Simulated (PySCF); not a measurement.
# Ways to converge the SCF of SnO

The same problem is solved with other solver options, one edit a run.

The runs use PySCF 2.14.0; method and basis as typed in the scripts.

4 further runs of the same task are left out: 1 for a known fault of the program, 3 that didn't finish.

**1. Starting geometry**

SnO: 2 atoms, charge 0, spin multiplicity 1.

Bond lengths: Sn1–O2 1.755 Å.

**2. The base run**

Contents of input.py:

```python
from pyscf import gto, scf, mp

mol = gto.M(
    atom='Sn 0 0 0; O 0 0 1.755',
    basis='lanl2dz',
    ecp={'Sn': 'lanl2dz'},
    charge=0,
    spin=0,
    verbose=4,
)
mf = scf.RHF(mol)
mf.kernel()
mp.MP2(mf, frozen=1).kernel()
mf.dip_moment()
print('orbital energies (hartree):', mf.mo_energy[..., max(0, mol.nelec[1]-3):mol.nelec[0]+3].round(4))
```

Run with:

```
OMP_NUM_THREADS=1 python input.py
```

Its log is not repeated here.

It gives: E(SCF) = -78.075611 Eh, 9 cycles, E(MP2) − E(SCF) = -0.20209 Eh, μ = 5.56 D (of the SCF density).

The bond length is a typed value, not an optimised one.

**3. Point-group symmetry on**

Variant 1 changes point-group symmetry: off → on.

Edit input.py of step 2 so:

```diff
@@ -8,2 +8,3 @@
     spin=0,
+    symmetry=True,
     verbose=4,
```

Run with:

```
OMP_NUM_THREADS=1 python input.py
```

The log of the run, cut to the lines that bear on the results:

```text
[lines on the frontier levels of each cycle are left out]
PySCF version 2.14.0

[INPUT] verbose = 4
[INPUT] num. atoms = 2
[INPUT] num. electrons = 12
[INPUT] charge = 0
[INPUT] spin (= nelec alpha-beta = 2S) = 0
[INPUT] symmetry True subgroup None
[INPUT] Mole.unit = angstrom
[INPUT] Symbol           X                Y                Z      unit          X                Y                Z       unit  Magmom
[INPUT]  1 Sn     0.000000000000   0.000000000000   0.000000000000 AA    0.000000000000   0.000000000000   0.000000000000 Bohr   0.0
[INPUT]  2 O      0.000000000000   0.000000000000   1.755000000000 AA    0.000000000000   0.000000000000   3.316469348612 Bohr   0.0

nuclear repulsion = 9.64881524184616
point group symmetry = Coov
symmetry origin: [0.         0.         0.45744405]
symmetry axis x: [1. 0. 0.]
symmetry axis y: [0. 1. 0.]
symmetry axis z: [0. 0. 1.]
num. orbitals of irrep A1 = 9
num. orbitals of irrep E1x = 4
num. orbitals of irrep E1y = 4
number of shells = 9
number of NR pGTOs = 37
number of NR cGTOs = 17
basis = lanl2dz
ecp = {'Sn': 'lanl2dz'}

******** <class 'pyscf.scf.hf_symm.SymAdaptedRHF'> ********
method = SymAdaptedRHF
initial guess = minao
damping factor = 0
level_shift factor = 0
DIIS = <class 'pyscf.scf.diis.CDIIS'>
diis_start_cycle = 1
diis_space = 8
diis_damp = 0
SCF conv_tol = 1e-09
SCF conv_tol_grad = None
SCF max_cycles = 50
direct_scf = True
direct_scf_tol = 1e-13
Freeze 0 electrons in irreps []
    12 free electrons in irreps A1 E1x E1y
Set gradient conv threshold to 3.16228e-05
Initial guess from minao.
init E= -70.6582577976762
cycle= 1 E= -77.8365559634995  delta_E= -7.18  |g|= 0.935  |ddm|= 2.78
cycle= 2 E= -77.3617677600368  delta_E= 0.475  |g|=  1.7  |ddm|= 1.83
cycle= 3 E= -78.0738990313768  delta_E= -0.712  |g|= 0.0596  |ddm|= 1.16
cycle= 4 E= -78.0755492153138  delta_E= -0.00165  |g|= 0.0127  |ddm|= 0.101
cycle= 5 E= -78.0756087640096  delta_E= -5.95e-05  |g|= 0.00216  |ddm|= 0.0194
cycle= 6 E= -78.0756108415067  delta_E= -2.08e-06  |g|= 0.000337  |ddm|= 0.00378
cycle= 7 E= -78.0756109508299  delta_E= -1.09e-07  |g|= 0.000166  |ddm|= 0.000705
cycle= 8 E= -78.0756109772395  delta_E= -2.64e-08  |g|= 2.22e-05  |ddm|= 0.000516
cycle= 9 E= -78.0756109781376  delta_E= -8.98e-10  |g|= 3.27e-06  |ddm|= 0.000116
Extra cycle  E= -78.0756109781492  delta_E= -1.17e-11  |g|= 1.64e-06  |ddm|= 8.08e-06
converged SCF energy = -78.0756109781492

******** <class 'pyscf.mp.mp2.RMP2'> ********
nocc = 5, nmo = 16
frozen orbitals 1
E(RMP2) = -78.2777015861249  E_corr = -0.202090607975623
E(SCS-RMP2) = -78.2689189144866  E_corr = -0.193307936337379
E_corr(same-spin) = -0.0567701460385026
E_corr(oppo-spin) = -0.145320461937121
Dipole moment(X, Y, Z, Debye):  0.00000,  0.00000, -5.55990
orbital energies (hartree): [-0.4051 -0.4051 -0.3841  0.0189  0.0189  0.1343]
```

Wall time 0.54 s (1 thread of Intel Xeon 6975P-C, shared host).

This run: E(SCF) = -78.075611 Eh (no change), 9 cycles, E(MP2) − E(SCF) = -0.20209 Eh, μ = 5.56 D (of the SCF density).

**4. Convergence threshold 1e-05 hartree**

Variant 2 changes convergence threshold: default → 1e-05 hartree.

Edit input.py of step 2 so:

```diff
@@ -11,2 +11,3 @@
 mf = scf.RHF(mol)
+mf.conv_tol = 1e-05
 mf.kernel()
```

Run with:

```
OMP_NUM_THREADS=1 python input.py
```

The log of the run, cut to the lines that bear on the results:

```text
[lines on the frontier levels of each cycle are left out]
PySCF version 2.14.0

[INPUT] verbose = 4
[INPUT] num. atoms = 2
[INPUT] num. electrons = 12
[INPUT] charge = 0
[INPUT] spin (= nelec alpha-beta = 2S) = 0
[INPUT] symmetry False subgroup None
[INPUT] Mole.unit = angstrom
[INPUT] Symbol           X                Y                Z      unit          X                Y                Z       unit  Magmom
[INPUT]  1 Sn     0.000000000000   0.000000000000   0.000000000000 AA    0.000000000000   0.000000000000   0.000000000000 Bohr   0.0
[INPUT]  2 O      0.000000000000   0.000000000000   1.755000000000 AA    0.000000000000   0.000000000000   3.316469348612 Bohr   0.0

nuclear repulsion = 9.64881524184616
number of shells = 9
number of NR pGTOs = 37
number of NR cGTOs = 17
basis = lanl2dz
ecp = {'Sn': 'lanl2dz'}

******** <class 'pyscf.scf.hf.RHF'> ********
method = RHF
initial guess = minao
damping factor = 0
level_shift factor = 0
DIIS = <class 'pyscf.scf.diis.CDIIS'>
diis_start_cycle = 1
diis_space = 8
diis_damp = 0
SCF conv_tol = 1e-05
SCF conv_tol_grad = None
SCF max_cycles = 50
direct_scf = True
direct_scf_tol = 1e-13
Set gradient conv threshold to 0.00316228
Initial guess from minao.
init E= -70.6582577976762
cycle= 1 E= -77.8365559634996  delta_E= -7.18  |g|= 0.935  |ddm|= 2.78
cycle= 2 E= -77.3617677600369  delta_E= 0.475  |g|=  1.7  |ddm|= 1.83
cycle= 3 E= -78.0738990313768  delta_E= -0.712  |g|= 0.0596  |ddm|= 1.16
cycle= 4 E= -78.0755492153139  delta_E= -0.00165  |g|= 0.0127  |ddm|= 0.101
cycle= 5 E= -78.0756087640096  delta_E= -5.95e-05  |g|= 0.00216  |ddm|= 0.0194
cycle= 6 E= -78.0756108415068  delta_E= -2.08e-06  |g|= 0.000337  |ddm|= 0.00378
Extra cycle  E= -78.0756109216737  delta_E= -8.02e-08  |g|= 0.000311  |ddm|= 0.00054
converged SCF energy = -78.0756109216737

******** <class 'pyscf.mp.mp2.RMP2'> ********
nocc = 5, nmo = 16
frozen orbitals 1
E(RMP2) = -78.2776958086978  E_corr = -0.202084887024145
E(SCS-RMP2) = -78.2689136555393  E_corr = -0.193302733865658
E_corr(same-spin) = -0.0567682275730563
E_corr(oppo-spin) = -0.145316659451088
Dipole moment(X, Y, Z, Debye): -0.00000, -0.00000, -5.55877
orbital energies (hartree): [-0.4051 -0.4051 -0.384   0.0189  0.0189  0.1343]
```

Run time: 0.49 s. Hardware: 1 thread of Intel Xeon 6975P-C, shared host.

This run: E(SCF) = -78.075611 Eh (no change), 6 cycles, E(MP2) − E(SCF) = -0.20208 Eh, μ = 5.56 D (of the SCF density).

**5. Second-order solver on**

Variant 3 changes second-order solver: off → on.

Edit input.py of step 2 so:

```diff
@@ -11,2 +11,3 @@
 mf = scf.RHF(mol)
+mf = mf.newton()
 mf.kernel()
```

Run with:

```
OMP_NUM_THREADS=1 python input.py
```

The log of the run:

```text
PySCF version 2.14.0

[INPUT] verbose = 4
[INPUT] num. atoms = 2
[INPUT] num. electrons = 12
[INPUT] charge = 0
[INPUT] spin (= nelec alpha-beta = 2S) = 0
[INPUT] symmetry False subgroup None
[INPUT] Mole.unit = angstrom
[INPUT] Symbol           X                Y                Z      unit          X                Y                Z       unit  Magmom
[INPUT]  1 Sn     0.000000000000   0.000000000000   0.000000000000 AA    0.000000000000   0.000000000000   0.000000000000 Bohr   0.0
[INPUT]  2 O      0.000000000000   0.000000000000   1.755000000000 AA    0.000000000000   0.000000000000   3.316469348612 Bohr   0.0

nuclear repulsion = 9.64881524184616
number of shells = 9
number of NR pGTOs = 37
number of NR cGTOs = 17
basis = lanl2dz
ecp = {'Sn': 'lanl2dz'}

******** <class 'pyscf.soscf.newton_ah.SecondOrderRHF'> ********
method = SecondOrderRHF
initial guess = minao
damping factor = 0
level_shift factor = 0
DIIS = <class 'pyscf.scf.diis.CDIIS'>
diis_start_cycle = 1
diis_space = 8
diis_damp = 0
SCF conv_tol = 1e-09
SCF conv_tol_grad = None
SCF max_cycles = 50
direct_scf = True
direct_scf_tol = 1e-13
******** <class 'pyscf.scf.hf.RHF'> Newton solver flags ********
SCF tol = 1e-09
conv_tol_grad = None
max. SCF cycles = 50
direct_scf = True
direct_scf_tol = 1e-13
max_cycle_inner = 12
max_stepsize = 0.05
ah_start_tol = 1e+09
ah_level_shift = 0
ah_conv_tol = 1e-12
ah_lindep = 1e-14
ah_start_cycle = 1
ah_max_cycle = 40
ah_grad_trust_region = 2.5
kf_interval = 4
kf_trust_region = 5
canonicalization = True
Set conv_tol_grad to 3.16228e-05
Initial guess from minao.
Initial guess E= -77.8365559634996  |g|= 0.935034
macro= 0  E= -78.0606780046101  delta_E= -0.224122  |g|= 0.464956  3 KF 16 JK
macro= 1  E= -78.0755500646881  delta_E= -0.0148721  |g|= 0.0211307  3 KF 9 JK
macro= 2  E= -78.0756109780505  delta_E= -6.09134e-05  |g|= 0.00175346  2 KF 8 JK
macro= 3  E= -78.0756109781316  delta_E= -8.10587e-11  |g|= 1.41522e-05  1 KF 3 JK
Canonicalize SCF orbitals
macro X = 4  E=-78.0756109781316  |g|= 1.41522e-05  total 10 KF 41 JK
converged SCF energy = -78.0756109781316

******** <class 'pyscf.mp.mp2.RMP2'> ********
nocc = 5, nmo = 16
frozen orbitals 1
E(RMP2) = -78.2777016550794  E_corr = -0.202090676947776
E(SCS-RMP2) = -78.2689189888601  E_corr = -0.193308010728468
E_corr(same-spin) = -0.0567701557025344
E_corr(oppo-spin) = -0.145320521245241
Dipole moment(X, Y, Z, Debye): -0.00000,  0.00000, -5.55995
orbital energies (hartree): [-0.4051 -0.4051 -0.3841  0.0189  0.0189  0.1343]
```

It took 0.5 s on 1 thread of Intel Xeon 6975P-C, shared host.

Result: E(SCF) = -78.075611 Eh (no change), 4 macro-iterations, E(MP2) − E(SCF) = -0.20209 Eh, μ = 5.56 D (of the SCF density).

**6. Initial guess mod_huckel**

Variant 4 changes initial guess: minao → mod_huckel.

Edit input.py of step 2 so:

```diff
@@ -11,2 +11,3 @@
 mf = scf.RHF(mol)
+mf.init_guess = 'mod_huckel'
 mf.kernel()
```

Run with:

```
OMP_NUM_THREADS=1 python input.py
```

The log of the run:

```text
PySCF version 2.14.0

[INPUT] verbose = 4
[INPUT] num. atoms = 2
[INPUT] num. electrons = 12
[INPUT] charge = 0
[INPUT] spin (= nelec alpha-beta = 2S) = 0
[INPUT] symmetry False subgroup None
[INPUT] Mole.unit = angstrom
[INPUT] Symbol           X                Y                Z      unit          X                Y                Z       unit  Magmom
[INPUT]  1 Sn     0.000000000000   0.000000000000   0.000000000000 AA    0.000000000000   0.000000000000   0.000000000000 Bohr   0.0
[INPUT]  2 O      0.000000000000   0.000000000000   1.755000000000 AA    0.000000000000   0.000000000000   3.316469348612 Bohr   0.0

nuclear repulsion = 9.64881524184616
number of shells = 9
number of NR pGTOs = 37
number of NR cGTOs = 17
basis = lanl2dz
ecp = {'Sn': 'lanl2dz'}

******** <class 'pyscf.scf.hf.RHF'> ********
method = RHF
initial guess = mod_huckel
damping factor = 0
level_shift factor = 0
DIIS = <class 'pyscf.scf.diis.CDIIS'>
diis_start_cycle = 1
diis_space = 8
diis_damp = 0
SCF conv_tol = 1e-09
SCF conv_tol_grad = None
SCF max_cycles = 50
direct_scf = True
direct_scf_tol = 1e-13
Set gradient conv threshold to 3.16228e-05
Initial guess from on-the-fly Huckel, doi:10.1021/acs.jctc.8b01089,
employing the updated GWH rule from doi:10.1021/ja00480a005.
Spherically averaged atomic HF for {'Sn', 'O'}

******** <class 'pyscf.scf.atom_hf.AtomSphAverageRHF'> ********
method = AtomSphAverageRHF
initial guess = minao
damping factor = 0
level_shift factor = 0
DIIS = <class 'pyscf.scf.diis.CDIIS'>
diis_start_cycle = 1
diis_space = 8
diis_damp = 0
SCF conv_tol = 1e-09
SCF conv_tol_grad = None
SCF max_cycles = 50
direct_scf = True
direct_scf_tol = 1e-13
atom = Sn
Set gradient conv threshold to 3.16228e-05
Initial guess from minao.
init E= 3.94110573270873
cycle= 1 E= -3.02945834201535  delta_E= -6.97  |g|=    0  |ddm|= 2.61
cycle= 2 E= -3.04305927769784  delta_E= -0.0136  |g|=    0  |ddm|= 0.271
cycle= 3 E= -3.04309676652658  delta_E= -3.75e-05  |g|=    0  |ddm|= 0.0152
cycle= 4 E= -3.04309715292569  delta_E= -3.86e-07  |g|=    0  |ddm|= 0.00155
cycle= 5 E= -3.04309715292578  delta_E= -8.97e-14  |g|=    0  |ddm|= 3.8e-07
Extra cycle  E= -3.04309715292581  delta_E= -3.73e-14  |g|=    0  |ddm|= 4.65e-07
Atomic HF for atom  Sn  converged. SCF energy = -3.04309715292581

******** <class 'pyscf.scf.atom_hf.AtomSphAverageRHF'> ********
method = AtomSphAverageRHF
initial guess = minao
damping factor = 0
level_shift factor = 0
DIIS = <class 'pyscf.scf.diis.CDIIS'>
diis_start_cycle = 1
diis_space = 8
diis_damp = 0
SCF conv_tol = 1e-09
SCF conv_tol_grad = None
SCF max_cycles = 50
direct_scf = True
direct_scf_tol = 1e-13
atom = O
Set gradient conv threshold to 3.16228e-05
Initial guess from minao.
init E= -74.2753320473821
cycle= 1 E= -74.2841381443245  delta_E= -0.00881  |g|=    0  |ddm|= 0.142
cycle= 2 E= -74.2846368292714  delta_E= -0.000499  |g|=    0  |ddm|= 0.0566
cycle= 3 E= -74.2847278273054  delta_E= -9.1e-05  |g|=    0  |ddm|= 0.0164
cycle= 4 E= -74.2847308671357  delta_E= -3.04e-06  |g|=    0  |ddm|= 0.00376
cycle= 5 E= -74.2847308671366  delta_E= -8.53e-13  |g|=    0  |ddm|= 1.49e-06
Extra cycle  E= -74.2847308671366  delta_E=    0  |g|=    0  |ddm|= 4.04e-08
Atomic HF for atom  O  converged. SCF energy = -74.2847308671366

  HOMO = -0.313983665724346  LUMO = -0.0535818370547746  gap/eV = 7.08589
init E= -77.7213893450226
  HOMO = -0.132792148645775  LUMO = 0.0422547813390111  gap/eV = 4.76327
cycle= 1 E= -77.2056945062352  delta_E= 0.516  |g|= 1.85  |ddm|= 2.07
  HOMO = -0.382746324260859  LUMO = -0.0494022637010281  gap/eV = 9.07075
cycle= 2 E= -77.1786677067118  delta_E= 0.027  |g|= 1.88  |ddm|= 2.41
  HOMO = -0.377552563463791  LUMO = 0.00600242595419598  gap/eV = 10.43706
cycle= 3 E= -78.0665327673231  delta_E= -0.888  |g|= 0.178  |ddm|= 1.31
  HOMO = -0.392024133356438  LUMO = 0.0161740685174241  gap/eV = 11.10764
cycle= 4 E= -78.0752212636077  delta_E= -0.00869  |g|= 0.0287  |ddm|= 0.188
  HOMO = -0.386871772419095  LUMO = 0.018956823278124  gap/eV = 11.04316
cycle= 5 E= -78.0755613453399  delta_E= -0.00034  |g|= 0.00707  |ddm|= 0.0485
  HOMO = -0.385099519540368  LUMO = 0.0188774854730038  gap/eV = 10.99277
cycle= 6 E= -78.0756043745068  delta_E= -4.3e-05  |g|= 0.0024  |ddm|= 0.0188
  HOMO = -0.384180576567406  LUMO = 0.0188742086254372  gap/eV = 10.96768
cycle= 7 E= -78.0756109266411  delta_E= -6.55e-06  |g|= 0.000321  |ddm|= 0.0093
  HOMO = -0.384108863903837  LUMO = 0.0189066052287039  gap/eV = 10.96661
cycle= 8 E= -78.0756109776573  delta_E= -5.1e-08  |g|= 2.57e-05  |ddm|= 0.000642
  HOMO = -0.384115268125822  LUMO = 0.0188980685470099  gap/eV = 10.96655
cycle= 9 E= -78.0756109781257  delta_E= -4.68e-10  |g|= 1.08e-05  |ddm|= 6.15e-05
  HOMO = -0.384112300562682  LUMO = 0.0188986259327918  gap/eV = 10.96649
Extra cycle  E= -78.0756109781186  delta_E= 7.08e-12  |g|= 1.23e-05  |ddm|= 1.61e-05
converged SCF energy = -78.0756109781186

******** <class 'pyscf.mp.mp2.RMP2'> ********
nocc = 5, nmo = 16
frozen orbitals 1
E(RMP2) = -78.2777026325969  E_corr = -0.202091654478332
E(SCS-RMP2) = -78.2689198772414  E_corr = -0.193308899122828
E_corr(same-spin) = -0.0567704841359659
E_corr(oppo-spin) = -0.145321170342366
Dipole moment(X, Y, Z, Debye): -0.00000,  0.00000, -5.55984
orbital energies (hartree): [-0.4051 -0.4051 -0.3841  0.0189  0.0189  0.1343]
```

Run time: 0.56 s. Hardware: 1 thread of Intel Xeon 6975P-C, shared host.

Result: E(SCF) = -78.075611 Eh (no change), 9 cycles, E(MP2) − E(SCF) = -0.20209 Eh, μ = 5.56 D (of the SCF density).

**7. Side by side**

```tsv
run	E(SCF) (hartree)	from base (eV)	cycles	gap (eV)	SCF dipole (D)	after the SCF
base	-78.075611	0	9	10.97	5.56	MP2 correlation -5.499 eV, core frozen
point-group symmetry on	-78.075611	0.0000	9	10.97	5.56	MP2 correlation -5.499 eV, core frozen
convergence threshold 1e-05 hartree	-78.075611	0.0000	6	10.96	5.56	MP2 correlation -5.499 eV, core frozen
second-order solver on	-78.075611	0.0000	4 macro	10.97	5.56	MP2 correlation -5.499 eV, core frozen
initial guess mod_huckel	-78.075611	0.0000	9	10.97	5.56	MP2 correlation -5.499 eV, core frozen
```

Wall time on 1 thread of Intel Xeon 6975P-C, shared host, start-up included: base 0.57 s; point-group symmetry on 0.54 s; convergence threshold 1e-05 hartree 0.49 s; second-order solver on 0.5 s; initial guess mod_huckel 0.56 s.

Distance from each run's final energy (log10 hartree) by cycle:

```tsv
run	cycle 1	cycle 2	cycle 3	cycle 5	cycle 8	cycle 12
base	-0.6	-0.1	-2.8	-5.7	-9.0	done
point-group symmetry on	-0.6	-0.1	-2.8	-5.7	-9.0	done
convergence threshold 1e-05 hartree	-0.6	-0.1	-2.8	-5.7	done	done
second-order solver on	-1.8	-4.2	-10.1	done	done	done
initial guess mod_huckel	-0.1	0.0	-2.0	-4.3	-9.3	done
```

In words: The SCF energy stays the same, to the digits that matter, with point-group symmetry on or convergence threshold 1e-05 hartree or second-order solver on or initial guess mod_huckel. 
